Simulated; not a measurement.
# GaH2 (doublet): trial inputs and their diagnosis at distance Ga1–H2 = 3.014 Å

2 inputs are run for GaH2 (doublet) as typed; the log has to tell whether the result can be used and what must change.

Program: an electronic-structure code, Gaussian basis. Level of theory: the settings change from run to run. These are calculated values, not measurements.

17 further runs of the same task are left out: 5 for a known fault of the program, 10 that didn't finish, 2 set aside as unsound or not needed.

**1. The system**

The geometry derives from a PBE0/def2-TZVP stationary point (not a proven minimum). One bond is set to the value named and the two fragments are kept rigid. No spin-orbit coupling is included. The filled d shell of Ga may be among the frozen orbitals whatever the setting's name suggests; the logs give the count.

3 atoms, charge 0, spin multiplicity 2.

Atoms are counted from 1 here; the program's logs count them from 0.

Bond lengths: Ga1–H3 1.593 Å.

**2. Attempt 1**

in.yaml reads:

```yaml
crystal:
  periodic: [false, false, false]
  atoms:
    - {symbol: Ga, position_ang: [0.000000, -0.032139, 0.017326]}
    - {symbol: H, position_ang: [0.000000, 1.464256, -2.598968]}
    - {symbol: H, position_ang: [0.000000, 0.758935, 1.400438]}
basis:
  gaussian: {orbitals: aug-cc-pVDZ}
magnetization: {spin_polarized: false, initial_magnetization: 1}
correlation: {active_space: {ras: {orbitals: [2, 1, 37], electrons: 2, max_holes: 2, max_particles: 2}, fixed_orbitals: true}}
output: {forces: true}
```

Run with:

```sh
$ dft run in.yaml --threads 1 --pin off --events-out ev --progress --plain --max-ram 2393MiB
```

The program printed:

```text
Functional definition: HF
  name "HF"
  cite "Fock, Z. Phys. 61, 126 (1930) doi:10.1007/BF01340294"
  parent pbe
  exchange = exact_x
  correlation = 0
576 factors; integrals over basis functions are off by at most 5.3e-4 eV
mean field evaluation 1: about -52359.7252 eV, gradient 7.8e0 eV
mean field evaluation 2: about -52359.7257 eV, gradient 7.8e0 eV
mean field evaluation 4: about -52361.0956 eV, gradient 3.1e0 eV
mean field evaluation 8: about -52361.8125 eV, gradient 1.5e0 eV
mean field evaluation 16: about -52355.3572 eV, gradient 2.1e1 eV
mean field evaluation 32: about -52355.0958 eV, gradient 1.4e-6 eV
mean field -52361.86879940 eV, -1924.2631862284 hartree, gradient 1.5e-6 eV, S^2 0.750000; 5 other end points of the search recorded, 0 dependent functions left out
reference -52361.86879940 eV, -1924.2631862284 hartree; 17, 16 occupied and 37, 38 virtual orbitals, 576 factors
Error: 2 electrons in 40 orbitals form no window around the highest filled level of the reference
```

Run time: 0.91 s. Hardware: 1 thread of AMD EPYC 9R45, shared host.

Diagnosis: The run stopped with an error. The electron count of the restricted space is wrong. To mend it, count the correlated electrons again.

**3. Attempt 2**

in.yaml reads:

```yaml
crystal:
  periodic: [false, false, false]
  atoms:
    - {symbol: Ga, position_ang: [0.000000, -0.017008, 0.009169]}
    - {symbol: H, position_ang: [0.000000, 0.774884, -1.375374]}
    - {symbol: H, position_ang: [0.000000, 0.401628, 0.741112]}
basis:
  gaussian: {orbitals: def2-mTZVP}
magnetization: {spin_polarized: true, initial_magnetization: 1}
correlation: {method: ccsd, electrons: all}
output: {forces: true}
```

Same command.

The program printed, shortened:

```text
Functional definition: HF
  name "HF"
  cite "Fock, Z. Phys. 61, 126 (1930) doi:10.1007/BF01340294"
  parent pbe
[...]
403 factors; integrals over basis functions are off by at most 5.2e-4 eV
[...]
mean field -52350.58436813 eV, -1923.8484910284 hartree, gradient 2.0e-6 eV, S^2 0.753036; 3 other end points of the search recorded, 0 dependent functions left out
determinant -52350.58436813 eV, -1923.8484910284 hartree, with singles and doubles -52358.88793284 eV, -1924.1536414029 hartree
determinant -52349.19634610 eV, -1923.7974821593 hartree, with singles and doubles -52357.68474764 eV, -1924.1094251625 hartree
reference -52350.58436813 eV, -1923.8484910284 hartree; 17, 16 occupied and 25, 26 virtual orbitals, 403 factors
second order -8.76551545 eV of doubles, -0.00000000 eV of singles
cycle   1  -8.30430172 eV  change   -7.4e-4 eV  update   4.7e-4
[...]
cycle   9  -8.30429479 eV  change    6.0e-7 eV  update   4.0e-7
[...]
Total energy: -52358.88866292 eV, -1924.1536682330 hartree
Atom 0 at     0.000000    -0.017008     0.009169 Å, force    -0.000000   -31.955230   -57.142576 eV/Å
Atom 1 at     0.000000     0.774884    -1.375374 Å, force     0.000000    -0.196763    -0.311005 eV/Å
Atom 2 at     0.000000     0.401628     0.741112 Å, force     0.000000    32.151993    57.453581 eV/Å
Dipole moment:     0.000000     0.042258     0.204551 e Å
```

Wall time 7 s (1 thread of AMD EPYC 9R45, shared host).

What is wrong: The run converged, which proves nothing about the input. The coordinates are scaled by the bohr-ångström factor. The shortest distance is 0.84 Å, against 1.59 Å in the geometry of step 1. Its energy belongs to another geometry. Cure: restore the coordinates in ångström.

**4. How the runs ended**

```csv
attempt,level,ended,cause,time
1,CISD/aug-cc-pVDZ,stopped by an error,the electron count of the restricted space is wrong,0.91 s
2,CCSD on UHF/def2-mTZVP,converged,the coordinates are scaled by the bohr-ångström factor,7 s
```

1 stopped by an error, 1 converged. The input that converges on a wrong geometry or spin is the dangerous one: no error points at it, so geometry and ⟨S²⟩ have to be checked.
